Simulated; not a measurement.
# SnH₂+ (doublet): PBE, revPBE, r2SCAN over a scan of the distance Sn1–H2, def2-SVP

Aim: run SnH₂+ (doublet) with these functionals over a scan of the distance Sn1–H2, and hold them against the top wave-function level at the same points.

Computed with an electronic-structure code, Gaussian basis. Level: def2-SVP, all electrons in the functionals.

To be run: PBE, revPBE, r2SCAN, at 1.312 Å; 1.502 Å; 1.655 Å; 1.831 Å; 2.032 Å; 2.298 Å; 2.667 Å; 3.041 Å; 3.725 Å; 4.530 Å; 5.694 Å.

25 further runs of the same task are left out: 6 for a known fault of the program, 19 that didn't finish.

### 1 The system

The geometry derives from a PBE0/def2-TZVP stationary point (not a proven minimum). One bond is set to the value named and the two fragments are kept rigid. No spin-orbit coupling is included. Elements past krypton take def2 core potentials.

3 atoms, charge 1, spin multiplicity 2.

Atoms are counted from 1 here; the program's logs count them from 0.

Bond lengths: Sn1–H2 1.655 Å, Sn1–H3 1.655 Å. Angles: H2–Sn1–H3 180.0°.

No dispersion term is added.

The geometry shown and the zero of energy belong to the point 1.655 Å. The yardstick, FCI, and other wave-function levels (R restricted, U unrestricted, valence and pair active spaces) come from earlier runs.

### 2 PBE, 1.312 Å

in.yaml

```yaml
crystal:
  periodic: [false, false, false]
  atoms:
    - {symbol: Sn, position_ang: [0.000000, 0.000000, -0.114467]}
    - {symbol: H, position_ang: [0.000000, 0.000000, -1.426467]}
    - {symbol: H, position_ang: [0.000000, 0.000000, 1.540933]}
basis:
  gaussian: {orbitals: def2-SVP}
total_charge: 1
magnetization: {spin_polarized: true, initial_magnetization: 1}
hamiltonian: {xc: {name: PBE}}
output: {orbitals: {seedname: orbitals}}
```

Run with:

```bash
$ dft run in.yaml --threads 1 --pin off --events-out ev --progress --plain --max-ram 2393MiB
```

Output (excerpt; [...] marks lines left out):

```text
Functional definition: PBE
  name "PBE"
  cite "Perdew, Burke & Ernzerhof, Phys. Rev. Lett. 77, 3865 (1996) doi:10.1103/PhysRevLett.77.3865"
  parent pbe
[...]
407 factors; their error is unknown
[...]
mean field -5851.18291753 eV, -215.0270061449 hartree, gradient 7.5e-5 eV, S^2 0.752462; 3 other end points of the search recorded, 0 dependent functions left out
reference -5851.18295106 eV, -215.0270073772 hartree; 12, 11 occupied and 24, 25 virtual orbitals, 407 factors
Total energy: -5851.18295106 eV, -215.0270073772 hartree
```

Wall time 0.66 s (1 thread of Intel Xeon Platinum 8488C, shared host).

From the report: ⟨S²⟩ of the determinant 0.752 (pure doublet: 0.75).

### 3 PBE, 1.502 Å

in.yaml

```yaml
crystal:
  periodic: [false, false, false]
  atoms:
    - {symbol: Sn, position_ang: [0.000000, 0.000000, -0.051133]}
    - {symbol: H, position_ang: [0.000000, 0.000000, -1.553133]}
    - {symbol: H, position_ang: [0.000000, 0.000000, 1.604267]}
basis:
  gaussian: {orbitals: def2-SVP}
total_charge: 1
magnetization: {spin_polarized: true, initial_magnetization: 1}
hamiltonian: {xc: {name: PBE}}
output: {orbitals: {seedname: orbitals}}
```

Launched as before.

Output (excerpt; [...] marks lines left out):

```text
Functional definition: PBE
  name "PBE"
  cite "Perdew, Burke & Ernzerhof, Phys. Rev. Lett. 77, 3865 (1996) doi:10.1103/PhysRevLett.77.3865"
  parent pbe
[...]
407 factors; their error is unknown
[...]
mean field -5852.58663623 eV, -215.0785918559 hartree, gradient 7.0e-5 eV, S^2 0.752704; 1 other end points of the search recorded, 0 dependent functions left out
reference -5852.58666915 eV, -215.0785930655 hartree; 12, 11 occupied and 24, 25 virtual orbitals, 407 factors
Total energy: -5852.58666915 eV, -215.0785930655 hartree
```

Wall time 0.63 s (1 thread of Intel Xeon Platinum 8488C, shared host).

From the report: ⟨S²⟩ of the determinant 0.753 (pure doublet: 0.75).

### 4 PBE, 1.655 Å

in.yaml

```yaml
crystal:
  periodic: [false, false, false]
  atoms:
    - {symbol: Sn, position_ang: [0.000000, 0.000000, 0.000000]}
    - {symbol: H, position_ang: [0.000000, 0.000000, -1.655400]}
    - {symbol: H, position_ang: [0.000000, 0.000000, 1.655400]}
basis:
  gaussian: {orbitals: def2-SVP}
total_charge: 1
magnetization: {spin_polarized: true, initial_magnetization: 1}
hamiltonian: {xc: {name: PBE}}
output: {orbitals: {seedname: orbitals}}
```

Launched as before.

Output (excerpt; [...] marks lines left out):

```text
Functional definition: PBE
  name "PBE"
  cite "Perdew, Burke & Ernzerhof, Phys. Rev. Lett. 77, 3865 (1996) doi:10.1103/PhysRevLett.77.3865"
  parent pbe
[...]
407 factors; their error is unknown
[...]
mean field -5852.87761673 eV, -215.0892851919 hartree, gradient 1.9e-5 eV, S^2 0.752969; 5 other end points of the search recorded, 0 dependent functions left out
reference -5852.87764988 eV, -215.0892864103 hartree; 12, 11 occupied and 24, 25 virtual orbitals, 407 factors
Total energy: -5852.87764988 eV, -215.0892864103 hartree
```

Wall time 1.4 s (1 thread of Intel Xeon Platinum 8488C, shared host).

From the report: ⟨S²⟩ of the determinant 0.753 (pure doublet: 0.75).

### 5 PBE, 1.831 Å

in.yaml

```yaml
crystal:
  periodic: [false, false, false]
  atoms:
    - {symbol: Sn, position_ang: [0.000000, 0.000000, 0.058533]}
    - {symbol: H, position_ang: [0.000000, 0.000000, -1.772467]}
    - {symbol: H, position_ang: [0.000000, 0.000000, 1.713933]}
basis:
  gaussian: {orbitals: def2-SVP}
total_charge: 1
magnetization: {spin_polarized: true, initial_magnetization: 1}
hamiltonian: {xc: {name: PBE}}
output: {orbitals: {seedname: orbitals}}
```

Launched as before.

Output (excerpt; [...] marks lines left out):

```text
Functional definition: PBE
  name "PBE"
  cite "Perdew, Burke & Ernzerhof, Phys. Rev. Lett. 77, 3865 (1996) doi:10.1103/PhysRevLett.77.3865"
  parent pbe
[...]
407 factors; their error is unknown
[...]
mean field -5852.75142632 eV, -215.0846477797 hartree, gradient 3.4e-6 eV, S^2 0.753522; 7 other end points of the search recorded, 0 dependent functions left out
reference -5852.75145959 eV, -215.0846490024 hartree; 12, 11 occupied and 24, 25 virtual orbitals, 407 factors
Total energy: -5852.75145959 eV, -215.0846490024 hartree
```

Wall time 1.5 s (1 thread of Intel Xeon Platinum 8488C, shared host).

From the report: ⟨S²⟩ of the determinant 0.754 (pure doublet: 0.75).

From 1.655 Å: +12.2 kJ/mol.

### 6 PBE, 2.032 Å

in.yaml

```yaml
crystal:
  periodic: [false, false, false]
  atoms:
    - {symbol: Sn, position_ang: [0.000000, 0.000000, 0.125533]}
    - {symbol: H, position_ang: [0.000000, 0.000000, -1.906467]}
    - {symbol: H, position_ang: [0.000000, 0.000000, 1.780933]}
basis:
  gaussian: {orbitals: def2-SVP}
total_charge: 1
magnetization: {spin_polarized: true, initial_magnetization: 1}
hamiltonian: {xc: {name: PBE}}
output: {orbitals: {seedname: orbitals}}
```

The command is unchanged.

Output (excerpt; [...] marks lines left out):

```text
Functional definition: PBE
  name "PBE"
  cite "Perdew, Burke & Ernzerhof, Phys. Rev. Lett. 77, 3865 (1996) doi:10.1103/PhysRevLett.77.3865"
  parent pbe
[...]
407 factors; their error is unknown
[...]
mean field -5852.32766372 eV, -215.0690747917 hartree, gradient 1.8e-6 eV, S^2 0.755315; 7 other end points of the search recorded, 0 dependent functions left out
reference -5852.32769644 eV, -215.0690759941 hartree; 12, 11 occupied and 24, 25 virtual orbitals, 407 factors
Total energy: -5852.32769644 eV, -215.0690759941 hartree
```

Wall time 2.1 s (1 thread of Intel Xeon Platinum 8488C, shared host).

From the report: ⟨S²⟩ of the determinant 0.755 (pure doublet: 0.75).

From 1.655 Å: +53.1 kJ/mol.

### 7 PBE, 2.298 Å

in.yaml

```yaml
crystal:
  periodic: [false, false, false]
  atoms:
    - {symbol: Sn, position_ang: [0.000000, 0.000000, 0.214200]}
    - {symbol: H, position_ang: [0.000000, 0.000000, -2.083800]}
    - {symbol: H, position_ang: [0.000000, 0.000000, 1.869600]}
basis:
  gaussian: {orbitals: def2-SVP}
total_charge: 1
magnetization: {spin_polarized: true, initial_magnetization: 1}
hamiltonian: {xc: {name: PBE}}
output: {orbitals: {seedname: orbitals}}
```

Same command.

Output (excerpt; [...] marks lines left out):

```text
Functional definition: PBE
  name "PBE"
  cite "Perdew, Burke & Ernzerhof, Phys. Rev. Lett. 77, 3865 (1996) doi:10.1103/PhysRevLett.77.3865"
  parent pbe
[...]
407 factors; their error is unknown
[...]
mean field -5852.25077162 eV, -215.0662490591 hartree, gradient 4.0e-6 eV, S^2 0.755904; 5 other end points of the search recorded, 0 dependent functions left out
reference -5852.25080546 eV, -215.0662503027 hartree; 12, 11 occupied and 24, 25 virtual orbitals, 407 factors
Total energy: -5852.25080546 eV, -215.0662503027 hartree
```

It took 1.8 s on 1 thread of Intel Xeon Platinum 8488C, shared host.

From the report: ⟨S²⟩ of the determinant 0.756 (pure doublet: 0.75).

From 1.655 Å: +60.5 kJ/mol.

### 8 PBE, 2.667 Å

in.yaml

```yaml
crystal:
  periodic: [false, false, false]
  atoms:
    - {symbol: Sn, position_ang: [0.000000, 0.000000, 0.337200]}
    - {symbol: H, position_ang: [0.000000, 0.000000, -2.329800]}
    - {symbol: H, position_ang: [0.000000, 0.000000, 1.992600]}
basis:
  gaussian: {orbitals: def2-SVP}
total_charge: 1
magnetization: {spin_polarized: true, initial_magnetization: 1}
hamiltonian: {xc: {name: PBE}}
output: {orbitals: {seedname: orbitals}}
```

Same command.

Output (excerpt; [...] marks lines left out):

```text
Functional definition: PBE
  name "PBE"
  cite "Perdew, Burke & Ernzerhof, Phys. Rev. Lett. 77, 3865 (1996) doi:10.1103/PhysRevLett.77.3865"
  parent pbe
[...]
407 factors; their error is unknown
[...]
mean field -5852.30416826 eV, -215.0682113492 hartree, gradient 1.3e-5 eV, S^2 0.752359; 1 other end points of the search recorded, 0 dependent functions left out
reference -5852.30420290 eV, -215.0682126223 hartree; 12, 11 occupied and 24, 25 virtual orbitals, 407 factors
Total energy: -5852.30420290 eV, -215.0682126223 hartree
```

Run time: 0.6 s. Hardware: 1 thread of Intel Xeon Platinum 8488C, shared host.

From the report: ⟨S²⟩ of the determinant 0.752 (pure doublet: 0.75).

From 1.655 Å: +55.3 kJ/mol.

### 9 PBE, 3.041 Å

in.yaml

```yaml
crystal:
  periodic: [false, false, false]
  atoms:
    - {symbol: Sn, position_ang: [0.000000, 0.000000, 0.461867]}
    - {symbol: H, position_ang: [0.000000, 0.000000, -2.579133]}
    - {symbol: H, position_ang: [0.000000, 0.000000, 2.117267]}
basis:
  gaussian: {orbitals: def2-SVP}
total_charge: 1
magnetization: {spin_polarized: true, initial_magnetization: 1}
hamiltonian: {xc: {name: PBE}}
output: {orbitals: {seedname: orbitals}}
```

Launched as before.

Output (excerpt; [...] marks lines left out):

```text
Functional definition: PBE
  name "PBE"
  cite "Perdew, Burke & Ernzerhof, Phys. Rev. Lett. 77, 3865 (1996) doi:10.1103/PhysRevLett.77.3865"
  parent pbe
[...]
407 factors; their error is unknown
[...]
mean field -5852.34762239 eV, -215.0698082591 hartree, gradient 5.1e-5 eV, S^2 0.750582; 1 other end points of the search recorded, 0 dependent functions left out
reference -5852.34765778 eV, -215.0698095599 hartree; 12, 11 occupied and 24, 25 virtual orbitals, 407 factors
Total energy: -5852.34765778 eV, -215.0698095599 hartree
```

Run time: 0.48 s. Hardware: 1 thread of Intel Xeon Platinum 8488C, shared host.

From the report: ⟨S²⟩ of the determinant 0.751 (pure doublet: 0.75).

From 1.655 Å: +51.1 kJ/mol.

### 10 PBE, 3.725 Å

in.yaml

```yaml
crystal:
  periodic: [false, false, false]
  atoms:
    - {symbol: Sn, position_ang: [0.000000, 0.000000, 0.689867]}
    - {symbol: H, position_ang: [0.000000, 0.000000, -3.035133]}
    - {symbol: H, position_ang: [0.000000, 0.000000, 2.345267]}
basis:
  gaussian: {orbitals: def2-SVP}
total_charge: 1
magnetization: {spin_polarized: true, initial_magnetization: 1}
hamiltonian: {xc: {name: PBE}}
output: {orbitals: {seedname: orbitals}}
```

Same command.

Output (excerpt; [...] marks lines left out):

```text
Functional definition: PBE
  name "PBE"
  cite "Perdew, Burke & Ernzerhof, Phys. Rev. Lett. 77, 3865 (1996) doi:10.1103/PhysRevLett.77.3865"
  parent pbe
[...]
407 factors; their error is unknown
[...]
mean field -5852.37316294 eV, -215.0707468571 hartree, gradient 3.6e-6 eV, S^2 0.750027; 2 other end points of the search recorded, 0 dependent functions left out
reference -5852.37320142 eV, -215.0707482711 hartree; 12, 11 occupied and 24, 25 virtual orbitals, 407 factors
Total energy: -5852.37320142 eV, -215.0707482711 hartree
```

Run time: 0.57 s. Hardware: 1 thread of Intel Xeon Platinum 8488C, shared host.

From the report: ⟨S²⟩ of the determinant 0.750 (pure doublet: 0.75).

From 1.655 Å: +48.7 kJ/mol.

### 11 PBE, 4.530 Å

in.yaml

```yaml
crystal:
  periodic: [false, false, false]
  atoms:
    - {symbol: Sn, position_ang: [0.000000, 0.000000, 0.958200]}
    - {symbol: H, position_ang: [0.000000, 0.000000, -3.571800]}
    - {symbol: H, position_ang: [0.000000, 0.000000, 2.613600]}
basis:
  gaussian: {orbitals: def2-SVP}
total_charge: 1
magnetization: {spin_polarized: true, initial_magnetization: 1}
hamiltonian: {xc: {name: PBE}}
output: {orbitals: {seedname: orbitals}}
```

Launched as before.

Output (excerpt; [...] marks lines left out):

```text
Functional definition: PBE
  name "PBE"
  cite "Perdew, Burke & Ernzerhof, Phys. Rev. Lett. 77, 3865 (1996) doi:10.1103/PhysRevLett.77.3865"
  parent pbe
[...]
407 factors; their error is unknown
[...]
mean field -5852.36408363 eV, -215.0704131984 hartree, gradient 2.7e-6 eV, S^2 0.750001; 1 other end points of the search recorded, 0 dependent functions left out
reference -5852.36412505 eV, -215.0704147206 hartree; 12, 11 occupied and 24, 25 virtual orbitals, 407 factors
Total energy: -5852.36412505 eV, -215.0704147206 hartree
```

It took 1.2 s on 1 thread of Intel Xeon Platinum 8488C, shared host.

From the report: ⟨S²⟩ of the determinant 0.750 (pure doublet: 0.75).

From 1.655 Å: +49.5 kJ/mol.

### 12 PBE, 5.694 Å

in.yaml

```yaml
crystal:
  periodic: [false, false, false]
  atoms:
    - {symbol: Sn, position_ang: [0.000000, 0.000000, -1.346200]}
    - {symbol: H, position_ang: [0.000000, 0.000000, 4.347800]}
    - {symbol: H, position_ang: [0.000000, 0.000000, -3.001600]}
basis:
  gaussian: {orbitals: def2-SVP}
total_charge: 1
magnetization: {spin_polarized: true, initial_magnetization: 1}
hamiltonian: {xc: {name: PBE}}
output: {orbitals: {seedname: orbitals}}
```

The command is unchanged.

Output (excerpt; [...] marks lines left out):

```text
Functional definition: PBE
  name "PBE"
  cite "Perdew, Burke & Ernzerhof, Phys. Rev. Lett. 77, 3865 (1996) doi:10.1103/PhysRevLett.77.3865"
  parent pbe
[...]
407 factors; their error is unknown
[...]
mean field -5852.35956403 eV, -215.0702471063 hartree, gradient 2.2e-5 eV, S^2 0.750005; 7 other end points of the search recorded, 0 dependent functions left out
reference -5852.35960799 eV, -215.0702487218 hartree; 12, 11 occupied and 24, 25 virtual orbitals, 407 factors
Total energy: -5852.35960799 eV, -215.0702487218 hartree
```

It took 4.2 s on 1 thread of Intel Xeon Platinum 8488C, shared host.

From the report: ⟨S²⟩ of the determinant 0.750 (pure doublet: 0.75).

From 1.655 Å: +50.0 kJ/mol.

### 13 revPBE, 1.312 Å

in.yaml

```yaml
crystal:
  periodic: [false, false, false]
  atoms:
    - {symbol: Sn, position_ang: [0.000000, 0.000000, -0.114467]}
    - {symbol: H, position_ang: [0.000000, 0.000000, -1.426467]}
    - {symbol: H, position_ang: [0.000000, 0.000000, 1.540933]}
basis:
  gaussian: {orbitals: def2-SVP}
total_charge: 1
magnetization: {spin_polarized: true, initial_magnetization: 1}
hamiltonian: {xc: {name: revPBE}}
```

Same command.

Output (excerpt; [...] marks lines left out):

```text
Functional definition: revPBE
  name "revPBE"
  cite "Zhang & Yang, Phys. Rev. Lett. 80, 890 (1998) doi:10.1103/PhysRevLett.80.890"
  cite "Perdew, Burke & Ernzerhof, Phys. Rev. Lett. 77, 3865 (1996) doi:10.1103/PhysRevLett.77.3865"
[...]
407 factors; their error is unknown
[...]
mean field -5852.80644313 eV, -215.0866696103 hartree, gradient 7.5e-5 eV, S^2 0.753035; 1 other end points of the search recorded, 0 dependent functions left out
reference -5852.80648484 eV, -215.0866711432 hartree; 12, 11 occupied and 24, 25 virtual orbitals, 407 factors
Total energy: -5852.80648484 eV, -215.0866711432 hartree
```

It took 0.6 s on 1 thread of Intel Xeon Platinum 8488C, shared host.

From the report: ⟨S²⟩ of the determinant 0.753 (pure doublet: 0.75).

### 14 revPBE, 1.502 Å

in.yaml

```yaml
crystal:
  periodic: [false, false, false]
  atoms:
    - {symbol: Sn, position_ang: [0.000000, 0.000000, -0.051133]}
    - {symbol: H, position_ang: [0.000000, 0.000000, -1.553133]}
    - {symbol: H, position_ang: [0.000000, 0.000000, 1.604267]}
basis:
  gaussian: {orbitals: def2-SVP}
total_charge: 1
magnetization: {spin_polarized: true, initial_magnetization: 1}
hamiltonian: {xc: {name: revPBE}}
```

The command is unchanged.

Output (excerpt; [...] marks lines left out):

```text
Functional definition: revPBE
  name "revPBE"
  cite "Zhang & Yang, Phys. Rev. Lett. 80, 890 (1998) doi:10.1103/PhysRevLett.80.890"
  cite "Perdew, Burke & Ernzerhof, Phys. Rev. Lett. 77, 3865 (1996) doi:10.1103/PhysRevLett.77.3865"
[...]
407 factors; their error is unknown
[...]
mean field -5854.21957191 eV, -215.1386011351 hartree, gradient 7.1e-5 eV, S^2 0.753344; 3 other end points of the search recorded, 0 dependent functions left out
reference -5854.21961287 eV, -215.1386026406 hartree; 12, 11 occupied and 24, 25 virtual orbitals, 407 factors
Total energy: -5854.21961287 eV, -215.1386026406 hartree
```

It took 0.75 s on 1 thread of Intel Xeon Platinum 8488C, shared host.

From the report: ⟨S²⟩ of the determinant 0.753 (pure doublet: 0.75).

### 15 revPBE, 1.655 Å

in.yaml

```yaml
crystal:
  periodic: [false, false, false]
  atoms:
    - {symbol: Sn, position_ang: [0.000000, 0.000000, 0.000000]}
    - {symbol: H, position_ang: [0.000000, 0.000000, -1.655400]}
    - {symbol: H, position_ang: [0.000000, 0.000000, 1.655400]}
basis:
  gaussian: {orbitals: def2-SVP}
total_charge: 1
magnetization: {spin_polarized: true, initial_magnetization: 1}
hamiltonian: {xc: {name: revPBE}}
```

Same command.

Output (excerpt; [...] marks lines left out):

```text
Functional definition: revPBE
  name "revPBE"
  cite "Zhang & Yang, Phys. Rev. Lett. 80, 890 (1998) doi:10.1103/PhysRevLett.80.890"
  cite "Perdew, Burke & Ernzerhof, Phys. Rev. Lett. 77, 3865 (1996) doi:10.1103/PhysRevLett.77.3865"
[...]
407 factors; their error is unknown
[...]
mean field -5854.51534214 eV, -215.1494704907 hartree, gradient 1.8e-5 eV, S^2 0.753679; 7 other end points of the search recorded, 0 dependent functions left out
reference -5854.51538341 eV, -215.1494720073 hartree; 12, 11 occupied and 24, 25 virtual orbitals, 407 factors
Total energy: -5854.51538341 eV, -215.1494720073 hartree
```

It took 1.3 s on 1 thread of Intel Xeon Platinum 8488C, shared host.

From the report: ⟨S²⟩ of the determinant 0.754 (pure doublet: 0.75).

### 16 revPBE, 1.831 Å

in.yaml

```yaml
crystal:
  periodic: [false, false, false]
  atoms:
    - {symbol: Sn, position_ang: [0.000000, 0.000000, 0.058533]}
    - {symbol: H, position_ang: [0.000000, 0.000000, -1.772467]}
    - {symbol: H, position_ang: [0.000000, 0.000000, 1.713933]}
basis:
  gaussian: {orbitals: def2-SVP}
total_charge: 1
magnetization: {spin_polarized: true, initial_magnetization: 1}
hamiltonian: {xc: {name: revPBE}}
```

Same command.

Output (excerpt; [...] marks lines left out):

```text
Functional definition: revPBE
  name "revPBE"
  cite "Zhang & Yang, Phys. Rev. Lett. 80, 890 (1998) doi:10.1103/PhysRevLett.80.890"
  cite "Perdew, Burke & Ernzerhof, Phys. Rev. Lett. 77, 3865 (1996) doi:10.1103/PhysRevLett.77.3865"
[...]
407 factors; their error is unknown
[...]
mean field -5854.39275708 eV, -215.1449655729 hartree, gradient 2.0e-5 eV, S^2 0.754359; 9 other end points of the search recorded, 0 dependent functions left out
reference -5854.39279848 eV, -215.1449670943 hartree; 12, 11 occupied and 24, 25 virtual orbitals, 407 factors
Total energy: -5854.39279848 eV, -215.1449670943 hartree
```

It took 1.6 s on 1 thread of Intel Xeon Platinum 8488C, shared host.

From the report: ⟨S²⟩ of the determinant 0.754 (pure doublet: 0.75).

From 1.655 Å: +11.8 kJ/mol.

### 17 revPBE, 2.032 Å

in.yaml

```yaml
crystal:
  periodic: [false, false, false]
  atoms:
    - {symbol: Sn, position_ang: [0.000000, 0.000000, 0.125533]}
    - {symbol: H, position_ang: [0.000000, 0.000000, -1.906467]}
    - {symbol: H, position_ang: [0.000000, 0.000000, 1.780933]}
basis:
  gaussian: {orbitals: def2-SVP}
total_charge: 1
magnetization: {spin_polarized: true, initial_magnetization: 1}
hamiltonian: {xc: {name: revPBE}}
```

The command is unchanged.

Output (excerpt; [...] marks lines left out):

```text
Functional definition: revPBE
  name "revPBE"
  cite "Zhang & Yang, Phys. Rev. Lett. 80, 890 (1998) doi:10.1103/PhysRevLett.80.890"
  cite "Perdew, Burke & Ernzerhof, Phys. Rev. Lett. 77, 3865 (1996) doi:10.1103/PhysRevLett.77.3865"
[...]
407 factors; their error is unknown
[...]
mean field -5853.97180431 eV, -215.1294958439 hartree, gradient 9.1e-7 eV, S^2 0.756509; 10 other end points of the search recorded, 0 dependent functions left out
reference -5853.97184500 eV, -215.1294973391 hartree; 12, 11 occupied and 24, 25 virtual orbitals, 407 factors
Total energy: -5853.97184500 eV, -215.1294973391 hartree
```

It took 2.9 s on 1 thread of Intel Xeon Platinum 8488C, shared host.

From the report: ⟨S²⟩ of the determinant 0.757 (pure doublet: 0.75).

From 1.655 Å: +52.4 kJ/mol.

### 18 revPBE, 2.298 Å

in.yaml

```yaml
crystal:
  periodic: [false, false, false]
  atoms:
    - {symbol: Sn, position_ang: [0.000000, 0.000000, 0.214200]}
    - {symbol: H, position_ang: [0.000000, 0.000000, -2.083800]}
    - {symbol: H, position_ang: [0.000000, 0.000000, 1.869600]}
basis:
  gaussian: {orbitals: def2-SVP}
total_charge: 1
magnetization: {spin_polarized: true, initial_magnetization: 1}
hamiltonian: {xc: {name: revPBE}}
```

Launched as before.

Output (excerpt; [...] marks lines left out):

```text
Functional definition: revPBE
  name "revPBE"
  cite "Zhang & Yang, Phys. Rev. Lett. 80, 890 (1998) doi:10.1103/PhysRevLett.80.890"
  cite "Perdew, Burke & Ernzerhof, Phys. Rev. Lett. 77, 3865 (1996) doi:10.1103/PhysRevLett.77.3865"
[...]
407 factors; their error is unknown
[...]
mean field -5853.91618148 eV, -215.1274517425 hartree, gradient 4.0e-6 eV, S^2 0.756129; 5 other end points of the search recorded, 0 dependent functions left out
reference -5853.91622357 eV, -215.1274532892 hartree; 12, 11 occupied and 24, 25 virtual orbitals, 407 factors
Total energy: -5853.91622357 eV, -215.1274532892 hartree
```

Run time: 1.7 s. Hardware: 1 thread of Intel Xeon Platinum 8488C, shared host.

From the report: ⟨S²⟩ of the determinant 0.756 (pure doublet: 0.75).

From 1.655 Å: +57.8 kJ/mol.

(Continued in part 2 of 3.)
